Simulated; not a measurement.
# ClFGeH4Sn: one molecule under many settings

Aim: run ClFGeH4Sn under a spread of inputs, and see what each costs and gives.

The runs use an electronic-structure code, Gaussian basis; the settings change from run to run.

### Step 1. The molecule

An earlier PBE0-D4 in a triple-zeta def2 set relaxation fixed the geometry. Sn takes a core potential in def2 sets; no spin-orbit term is included.

8 atoms, charge 0, spin multiplicity 1.

Atoms are counted from 1 here; the program's logs count them from 0.

Bond lengths: F1–Sn2 1.922 Å, Sn2–Cl3 2.326 Å, Sn2–Ge4 2.596 Å, Sn2–H5 1.704 Å, Ge4–H6 1.533 Å, Ge4–H7 1.533 Å, Ge4–H8 1.530 Å. Angles: F1–Sn2–Cl3 103.9°, F1–Sn2–Ge4 106.4°, F1–Sn2–H5 104.4°, Cl3–Sn2–Ge4 108.8°, Cl3–Sn2–H5 106.8°, Ge4–Sn2–H5 124.6°, Sn2–Ge4–H6 108.8°, Sn2–Ge4–H7 108.2°, Sn2–Ge4–H8 107.5°, H6–Ge4–H7 110.3°, H6–Ge4–H8 111.0°, H7–Ge4–H8 110.9°.

Coordinates:

```
F     1.26957    0.11503    2.16012
Sn    1.17904    0.12040    0.24020
Cl    2.13400   -1.91020   -0.37158
Ge   -1.34256    0.07778   -0.37635
H     2.27072    1.34020   -0.23192
H    -1.99814    1.36715    0.13129
H    -1.46170   -0.01548   -1.90187
H    -1.95871   -1.15208    0.29431
```

### Step 2. LC-wPBE/def2-SVPD

Options: high accuracy.

in.yaml reads:

```yaml
crystal:
  periodic: [false, false, false]
  atoms:
    - {symbol: F, position_ang: [1.269566, 0.115031, 2.160122]}
    - {symbol: Sn, position_ang: [1.179039, 0.120398, 0.240203]}
    - {symbol: Cl, position_ang: [2.133998, -1.910202, -0.371576]}
    - {symbol: Ge, position_ang: [-1.342562, 0.077780, -0.376354]}
    - {symbol: H, position_ang: [2.270715, 1.340198, -0.231922]}
    - {symbol: H, position_ang: [-1.998140, 1.367153, 0.131289]}
    - {symbol: H, position_ang: [-1.461701, -0.015477, -1.901871]}
    - {symbol: H, position_ang: [-1.958715, -1.152080, 0.294310]}
basis:
  gaussian: {orbitals: def2-SVPD}
hamiltonian: {xc: {name: LC-wPBE}}
accuracy: high
output: {forces: true}
```

On the command line:

```bash
> dft run in.yaml --threads 4 --pin off --events-out ev --progress --plain --max-ram 10444MiB
```

Log, shortened:

```text
Functional definition: LC-wPBE
  name "LC-wPBE"
  cite "Vydrov & Scuseria, J. Chem. Phys. 125, 234109 (2006) doi:10.1063/1.2409292"
  cite "Heyd & Scuseria, J. Chem. Phys. 120, 7274 (2004) doi:10.1063/1.1668634"
  cite "Ernzerhof & Perdew, J. Chem. Phys. 109, 3313 (1998) doi:10.1063/1.476928"
  cite "Perdew, Burke & Ernzerhof, Phys. Rev. Lett. 77, 3865 (1996) doi:10.1103/PhysRevLett.77.3865"
  parent pbe
[...]
3143 factors; integrals over basis functions are off by at most 4.5e-9 eV
950 factors; integrals over basis functions are off by at most 1.8e-9 eV
[...]
mean field -77632.38467076 eV, -2852.9375155300 hartree, gradient 2.7e-8 eV, S^2 0.000000; 0 other end points of the search recorded, 0 dependent functions left out
[...]
reference -77632.38467076 eV, -2852.9375155300 hartree; 42, 42 occupied and 110, 110 virtual orbitals, 3143 factors
Total energy: -77632.38467076 eV, -2852.9375155300 hartree
Atom 0 at     1.269566     0.115031     2.160122 Å, force     0.035515    -0.013997     0.695815 eV/Å
Atom 1 at     1.179039     0.120398     0.240203 Å, force    -0.261589     0.366125    -0.702226 eV/Å
Atom 2 at     2.133998    -1.910202    -0.371576 Å, force     0.109072    -0.222060    -0.067031 eV/Å
Atom 3 at    -1.342562     0.077780    -0.376354 Å, force     0.052914    -0.006725    -0.001006 eV/Å
Atom 4 at     2.270715     1.340198    -0.231922 Å, force    -0.116887    -0.133090     0.030718 eV/Å
Atom 5 at    -1.998140     1.367153     0.131289 Å, force     0.085957    -0.139544    -0.051436 eV/Å
Atom 6 at    -1.461701    -0.015477    -1.901871 Å, force     0.016917     0.011501     0.166557 eV/Å
Atom 7 at    -1.958715    -1.152080     0.294310 Å, force     0.078102     0.137789    -0.071391 eV/Å
Dipole moment:    -0.505792     0.450288    -0.493246 e Å
```

It took 10 s on 4 threads of Arm Neoverse V1, shared host; peak memory 0.88 GiB.

Largest force 0.834 eV/Å, dipole 4.02 D.

### Step 3. B2GP-PLYP/def2-TZVP

in.yaml, as its differences from that of step 2:

```diff
@@ -12,5 +12,3 @@
 basis:
-  gaussian: {orbitals: def2-SVPD}
-hamiltonian: {xc: {name: LC-wPBE}}
-accuracy: high
-output: {forces: true}
+  gaussian: {orbitals: def2-TZVP}
+hamiltonian: {xc: {name: B2GP-PLYP}}
```

Same command.

Log, shortened:

```text
Functional definition: B2GP-PLYP
  name "B2GP-PLYP"
  cite "Karton, Tarnopolsky, Lamère, Schatz & Martin, J. Phys. Chem. A 112, 12868 (2008) doi:10.1021/jp801805p"
  cite "Becke, Phys. Rev. A 38, 3098 (1988) doi:10.1103/PhysRevA.38.3098"
  cite "Lee, Yang & Parr, Phys. Rev. B 37, 785 (1988) doi:10.1103/PhysRevB.37.785"
[...]
1415 factors; integrals over basis functions are off by at most 1.3e-3 eV
[...]
mean field -77619.21073937 eV, -2852.4533824810 hartree, gradient 7.4e-6 eV, S^2 0.000000; 0 other end points of the search recorded, 0 dependent functions left out
19 core orbitals not correlated: weight in the atoms' cores, before any rotation towards them, 1.000 or more for the frozen orbitals, at most 0.000 for the correlated occupied ones
reference -77619.21088275 eV, -2852.4533877504 hartree; 23, 23 occupied and 148, 148 virtual orbitals, 1415 factors
second order -31.39737033 eV of doubles, -0.00000000 eV of singles
Total energy: -77630.51393607 eV, -2852.8687672984 hartree
```

Wall time 4.8 s (4 threads of Arm Neoverse V1, shared host); peak memory 0.51 GiB.

### Step 4. B2GP-PLYP/x2c-TZVPPall

Set apart from the defaults: the search for lower states set to full.

in.yaml, as its differences from that of step 3:

```diff
@@ -12,3 +12,4 @@
 basis:
-  gaussian: {orbitals: def2-TZVP}
+  gaussian: {orbitals: x2c-TZVPPall}
 hamiltonian: {xc: {name: B2GP-PLYP}}
+scf: {lower_state_search: full}
```

The command is unchanged.

Log, shortened:

```text
Functional definition: B2GP-PLYP
  name "B2GP-PLYP"
  cite "Karton, Tarnopolsky, Lamère, Schatz & Martin, J. Phys. Chem. A 112, 12868 (2008) doi:10.1021/jp801805p"
  cite "Becke, Phys. Rev. A 38, 3098 (1988) doi:10.1103/PhysRevA.38.3098"
  cite "Lee, Yang & Parr, Phys. Rev. B 37, 785 (1988) doi:10.1103/PhysRevB.37.785"
[...]
1652 factors; integrals over basis functions are off by at most 1.1e-3 eV
[...]
mean field -240480.02633307 eV, -8837.4779645238 hartree, gradient 3.2e-6 eV, S^2 0.000000; 0 other end points of the search recorded, 0 dependent functions left out
33 core orbitals not correlated: weight in the atoms' cores, before any rotation towards them, 1.000 or more for the frozen orbitals, at most 0.000 for the correlated occupied ones
reference -240480.02647048 eV, -8837.4779695737 hartree; 23, 23 occupied and 181, 181 virtual orbitals, 1652 factors
second order -32.61500757 eV of doubles, -0.00000000 eV of singles
Total energy: -240491.76787320 eV, -8837.9094581652 hartree
Relativity: scalar
```

Run time: 9 s. Hardware: 4 threads of Arm Neoverse V1, shared host; peak memory 0.76 GiB.

### Step 5. r2SCAN50/STO-3G

This run has multiplicity 3, D3(BJ) with three-body dispersion, high accuracy.

in.yaml, as its differences from that of step 4:

```diff
@@ -12,4 +12,6 @@
 basis:
-  gaussian: {orbitals: x2c-TZVPPall}
-hamiltonian: {xc: {name: B2GP-PLYP}}
-scf: {lower_state_search: full}
+  gaussian: {orbitals: STO-3G}
+magnetization: {spin_polarized: true, initial_magnetization: 2}
+hamiltonian: {xc: {name: r2SCAN50}, dispersion: d3bjatm}
+accuracy: high
+output: {forces: true}
```

Same command.

Log, shortened:

```text
Functional definition: r2SCAN50
  name "r2SCAN50"
  cite "Bursch, Neugebauer, Ehlert & Grimme, J. Chem. Phys. 156, 134105 (2022) doi:10.1063/5.0086040"
  cite "Furness, Kaplan, Ning, Perdew & Sun, J. Phys. Chem. Lett. 11, 8208 (2020) doi:10.1021/acs.jpclett.0c02405"
  cite "Furness, Kaplan, Ning, Perdew & Sun, J. Phys. Chem. Lett. 11, 9248 (2020) doi:10.1021/acs.jpclett.0c03077"
  parent r2scan
[...]
1157 factors; integrals over basis functions are off by at most 3.3e-8 eV
[...]
mean field -233330.84722189 eV, -8574.7504780757 hartree, gradient 8.2e-8 eV, S^2 2.008319; 6 other end points of the search recorded, 0 dependent functions left out
[...]
reference -233330.84722245 eV, -8574.7504780963 hartree; 57, 55 occupied and 6, 8 virtual orbitals, 1157 factors
Total energy: -233330.92343528 eV, -8574.7532788663 hartree
Atom 0 at     1.269566     0.115031     2.160122 Å, force    -0.305068     0.220982    -0.450439 eV/Å
Atom 1 at     1.179039     0.120398     0.240203 Å, force    -0.086840     3.351545    -0.043360 eV/Å
Atom 2 at     2.133998    -1.910202    -0.371576 Å, force     2.733343    -5.096043    -0.931648 eV/Å
Atom 3 at    -1.342562     0.077780    -0.376354 Å, force    -2.672039     1.153917     0.140708 eV/Å
Atom 4 at     2.270715     1.340198    -0.231922 Å, force    -1.287735     0.181245     0.801113 eV/Å
Atom 5 at    -1.998140     1.367153     0.131289 Å, force     0.250376    -1.732311    -0.829031 eV/Å
Atom 6 at    -1.461701    -0.015477    -1.901871 Å, force     0.369986     0.135747     2.268045 eV/Å
Atom 7 at    -1.958715    -1.152080     0.294310 Å, force     0.997977     1.784918    -0.955388 eV/Å
Dipole moment:    -0.486524     0.497280     0.045606 e Å
```

Run time: 27 s. Hardware: 4 threads of Arm Neoverse V1, shared host; peak memory 0.69 GiB.

Largest force 5.857 eV/Å, dipole 3.35 D, ⟨S²⟩ 2.008.

### Step 6. CAM-B3LYP/x2c-TZVPPall

This run has charge +1, multiplicity 2, atoms shaken by 0.08 Å, high accuracy.

in.yaml reads:

```yaml
crystal:
  periodic: [false, false, false]
  atoms:
    - {symbol: F, position_ang: [1.250897, 0.183705, 2.087808]}
    - {symbol: Sn, position_ang: [1.277821, 0.174329, 0.318576]}
    - {symbol: Cl, position_ang: [2.099755, -1.917934, -0.450689]}
    - {symbol: Ge, position_ang: [-1.465372, 0.087257, -0.529870]}
    - {symbol: H, position_ang: [2.303428, 1.407338, -0.259387]}
    - {symbol: H, position_ang: [-1.880244, 1.439418, 0.058154]}
    - {symbol: H, position_ang: [-1.591497, -0.012944, -1.804529]}
    - {symbol: H, position_ang: [-1.876494, -1.118339, 0.347256]}
basis:
  gaussian: {orbitals: x2c-TZVPPall}
total_charge: 1
magnetization: {spin_polarized: true, initial_magnetization: 1}
hamiltonian: {xc: {name: CAM-B3LYP}}
accuracy: high
```

The command is unchanged.

Log, shortened:

```text
Functional definition: CAM-B3LYP
  name "CAM-B3LYP"
  cite "Yanai, Tew & Handy, Chem. Phys. Lett. 393, 51 (2004) doi:10.1016/j.cplett.2004.06.011"
  cite "Iikura, Tsuneda, Yanai & Hirao, J. Chem. Phys. 115, 3540 (2001) doi:10.1063/1.1383587"
  cite "Becke, Phys. Rev. A 38, 3098 (1988) doi:10.1103/PhysRevA.38.3098"
  cite "Lee, Yang & Parr, Phys. Rev. B 37, 785 (1988) doi:10.1103/PhysRevB.37.785"
  cite "Vosko, Wilk & Nusair, Can. J. Phys. 58, 1200 (1980) doi:10.1139/p80-159"
[...]
  # Exact exchange under (alpha + beta erf(omega r))/r, Becke's under what is left of 1/r.
[...]
4005 factors; integrals over basis functions are off by at most 5.3e-8 eV
613 factors; integrals over basis functions are off by at most 1.9e-9 eV
[...]
mean field -240538.12477266 eV, -8839.6130427983 hartree, gradient 6.2e-8 eV, S^2 0.758224; 0 other end points of the search recorded, 0 dependent functions left out
reference -240538.12479574 eV, -8839.6130436464 hartree; 56, 55 occupied and 181, 182 virtual orbitals, 4005 factors
Total energy: -240538.12479574 eV, -8839.6130436464 hartree
Relativity: scalar
```

It took 40 s on 4 threads of Arm Neoverse V1, shared host; peak memory 2.7 GiB.

⟨S²⟩ 0.758.

### Step 7. LC-wPBE/def2-TZVPP

Options: a point charge of 1.00 e beside it, relativity set to none.

in.yaml reads:

```yaml
crystal:
  periodic: [false, false, false]
  atoms:
    - {symbol: F, position_ang: [1.269566, 0.115031, 2.160122]}
    - {symbol: Sn, position_ang: [1.179039, 0.120398, 0.240203]}
    - {symbol: Cl, position_ang: [2.133998, -1.910202, -0.371576]}
    - {symbol: Ge, position_ang: [-1.342562, 0.077780, -0.376354]}
    - {symbol: H, position_ang: [2.270715, 1.340198, -0.231922]}
    - {symbol: H, position_ang: [-1.998140, 1.367153, 0.131289]}
    - {symbol: H, position_ang: [-1.461701, -0.015477, -1.901871]}
    - {symbol: H, position_ang: [-1.958715, -1.152080, 0.294310]}
basis:
  gaussian: {orbitals: def2-TZVPP, point_charges: [{charge: 1.00, position_ang: [5.877, 0.218, 0.884]}]}
hamiltonian: {xc: {name: LC-wPBE}, pseudopotentials: {relativity: none}}
output: {forces: true}
```

Same command.

Log, shortened:

```text
Functional definition: LC-wPBE
  name "LC-wPBE"
  cite "Vydrov & Scuseria, J. Chem. Phys. 125, 234109 (2006) doi:10.1063/1.2409292"
  cite "Heyd & Scuseria, J. Chem. Phys. 120, 7274 (2004) doi:10.1063/1.1668634"
  cite "Ernzerhof & Perdew, J. Chem. Phys. 109, 3313 (1998) doi:10.1063/1.476928"
  cite "Perdew, Burke & Ernzerhof, Phys. Rev. Lett. 77, 3865 (1996) doi:10.1103/PhysRevLett.77.3865"
  parent pbe
[...]
1432 factors; their error is unknown
404 factors; integrals over basis functions are off by at most 2.9e-5 eV
[...]
mean field -77647.37784966 eV, -2853.4885046919 hartree, gradient 7.9e-5 eV, S^2 0.000000; 0 other end points of the search recorded, 0 dependent functions left out
[...]
reference -77647.37784967 eV, -2853.4885046922 hartree; 42, 42 occupied and 185, 185 virtual orbitals, 1432 factors
Total energy: -77647.37784967 eV, -2853.4885046922 hartree
Atom 0 at     1.269566     0.115031     2.160122 Å, force     0.307878     0.005562    -0.126647 eV/Å
Atom 1 at     1.179039     0.120398     0.240203 Å, force    -0.802591    -0.083273    -0.127258 eV/Å
Atom 2 at     2.133998    -1.910202    -0.371576 Å, force     0.219911     0.257151     0.128535 eV/Å
Atom 3 at    -1.342562     0.077780    -0.376354 Å, force    -0.248409     0.034023    -0.104726 eV/Å
Atom 4 at     2.270715     1.340198    -0.231922 Å, force     0.101355    -0.136331     0.089820 eV/Å
Atom 5 at    -1.998140     1.367153     0.131289 Å, force     0.203552    -0.183037    -0.044789 eV/Å
Atom 6 at    -1.461701    -0.015477    -1.901871 Å, force     0.109574     0.012897     0.235611 eV/Å
Atom 7 at    -1.958715    -1.152080     0.294310 Å, force     0.204553     0.171091    -0.063594 eV/Å
Dipole moment:    -0.908667     0.388416    -0.539093 e Å
```

It took 3.5 s on 4 threads of Arm Neoverse V1, shared host; peak memory 0.46 GiB.

Largest force 0.817 eV/Å, dipole 5.41 D.

### Step 8. revPBE/ANO-RCC-VTZP

in.yaml, as its differences from that of step 7:

```diff
@@ -12,4 +12,3 @@
 basis:
-  gaussian: {orbitals: def2-TZVPP, point_charges: [{charge: 1.00, position_ang: [5.877, 0.218, 0.884]}]}
-hamiltonian: {xc: {name: LC-wPBE}, pseudopotentials: {relativity: none}}
-output: {forces: true}
+  gaussian: {orbitals: ANO-RCC-VTZP}
+hamiltonian: {xc: {name: revPBE}}
```

The command is unchanged.

Log:

```text
Functional definition: revPBE
  name "revPBE"
  cite "Zhang & Yang, Phys. Rev. Lett. 80, 890 (1998) doi:10.1103/PhysRevLett.80.890"
  cite "Perdew, Burke & Ernzerhof, Phys. Rev. Lett. 77, 3865 (1996) doi:10.1103/PhysRevLett.77.3865"
  parameter kappa = 1.245
  parameter beta = 0.06672455060314922
  exchange = pbe_x(kappa = kappa, mu = beta*pi^2/3)
  correlation = pbe_c(beta = beta)
1871 factors; their error is unknown
mean field evaluation 1: about -240518.9000 eV, gradient 4.8e1 eV
mean field evaluation 2: about -240488.1723 eV, gradient 1.5e2 eV
mean field evaluation 4: about -240522.3998 eV, gradient 9.5e0 eV
mean field evaluation 8: about -240522.5474 eV, gradient 2.8e-1 eV
mean field evaluation 16: about -240522.5092 eV, gradient 5.9e-5 eV
mean field -240522.50920841 eV, -8839.0391813969 hartree, gradient 6.6e-5 eV, S^2 0.000000; 0 other end points of the search recorded, 0 dependent functions left out
reference -240522.50933118 eV, -8839.0391859086 hartree; 56, 56 occupied and 175, 175 virtual orbitals, 1871 factors
Total energy: -240522.50933118 eV, -8839.0391859086 hartree
Relativity: scalar
```

It took 6 s on 4 threads of Arm Neoverse V1, shared host; peak memory 0.55 GiB.

### Step 9. revPBE/def2-TZVPP

This run has finite nuclei.

in.yaml, as its differences from that of step 8:

```diff
@@ -12,3 +12,4 @@
 basis:
-  gaussian: {orbitals: ANO-RCC-VTZP}
+  gaussian: {orbitals: def2-TZVPP, nuclear_model: gaussian}
 hamiltonian: {xc: {name: revPBE}}
+output: {forces: true}
```

The command is unchanged.

Log, shortened:

```text
Functional definition: revPBE
  name "revPBE"
  cite "Zhang & Yang, Phys. Rev. Lett. 80, 890 (1998) doi:10.1103/PhysRevLett.80.890"
  cite "Perdew, Burke & Ernzerhof, Phys. Rev. Lett. 77, 3865 (1996) doi:10.1103/PhysRevLett.77.3865"
[...]
1432 factors; their error is unknown
[...]
mean field -77651.69550170 eV, -2853.6471754778 hartree, gradient 2.3e-5 eV, S^2 0.000000; 0 other end points of the search recorded, 0 dependent functions left out
[...]
reference -77651.69556594 eV, -2853.6471778386 hartree; 42, 42 occupied and 185, 185 virtual orbitals, 1432 factors
Total energy: -77651.69556594 eV, -2853.6471778386 hartree
Atom 0 at     1.269566     0.115031     2.160122 Å, force     0.038580     0.014727     0.808254 eV/Å
Atom 1 at     1.179039     0.120398     0.240203 Å, force    -0.118072     0.219356    -0.492468 eV/Å
Atom 2 at     2.133998    -1.910202    -0.371576 Å, force     0.228952    -0.453184    -0.148386 eV/Å
Atom 3 at    -1.342562     0.077780    -0.376354 Å, force    -0.077405     0.012373    -0.025103 eV/Å
Atom 4 at     2.270715     1.340198    -0.231922 Å, force     0.181757     0.209242    -0.082304 eV/Å
Atom 5 at    -1.998140     1.367153     0.131289 Å, force    -0.110459     0.175832     0.065308 eV/Å
Atom 6 at    -1.461701    -0.015477    -1.901871 Å, force    -0.038810    -0.012624    -0.211582 eV/Å
Atom 7 at    -1.958715    -1.152080     0.294310 Å, force    -0.104542    -0.165723     0.086281 eV/Å
Dipole moment:    -0.455865     0.381770    -0.435730 e Å
```

It took 2.6 s on 4 threads of Arm Neoverse V1, shared host; peak memory 0.32 GiB.

Largest force 0.809 eV/Å, dipole 3.54 D.

### Step 10. All runs side by side

```
                 level  charge  multiplicity               geometry  functions  energy (eV)   time
     LC-wPBE/def2-SVPD       0             1                relaxed        152   -77632.385   10 s
   B2GP-PLYP/def2-TZVP       0             1                relaxed        190   -77630.514  4.8 s
B2GP-PLYP/x2c-TZVPPall       0             1                relaxed        237  -240491.768    9 s
       r2SCAN50/STO-3G       0             3                relaxed         63  -233330.923   27 s
CAM-B3LYP/x2c-TZVPPall       1             2                 shaken        237  -240538.125   40 s
    LC-wPBE/def2-TZVPP       0             1  relaxed, point charge        227   -77647.378  3.5 s
   revPBE/ANO-RCC-VTZP       0             1                relaxed        231  -240522.509    6 s
     revPBE/def2-TZVPP       0             1                relaxed        227   -77651.696  2.6 s
```

### Step 11. Results

| quantity | value |
| --- | --- |
| runs | 8 |
| quickest | revPBE/def2-TZVPP, 2.6 s |
| slowest | CAM-B3LYP/x2c-TZVPPall, 40 s |
| spread of total energies, same state and geometry | 162892.0 eV |
| dipole, same state and geometry | 3.54 to 4.02 D |

Run time spans a factor of 15, from revPBE/def2-TZVPP to CAM-B3LYP/x2c-TZVPPall. The jobs differ in tasks and options as well as level. The totals spread over 162892 eV; they can't be compared across methods or bases. Some of these runs are scalar-relativistic and others not, which shifts the totals of all-electron atoms past neon by eV; core potentials, where a basis has them, take the core out of the total altogether. At the PBE0-D4/def2-TZVP geometry and in the same state, runs without warnings or point charges leave forces up to 0.83 eV/Å (LC-wPBE/def2-SVPD).
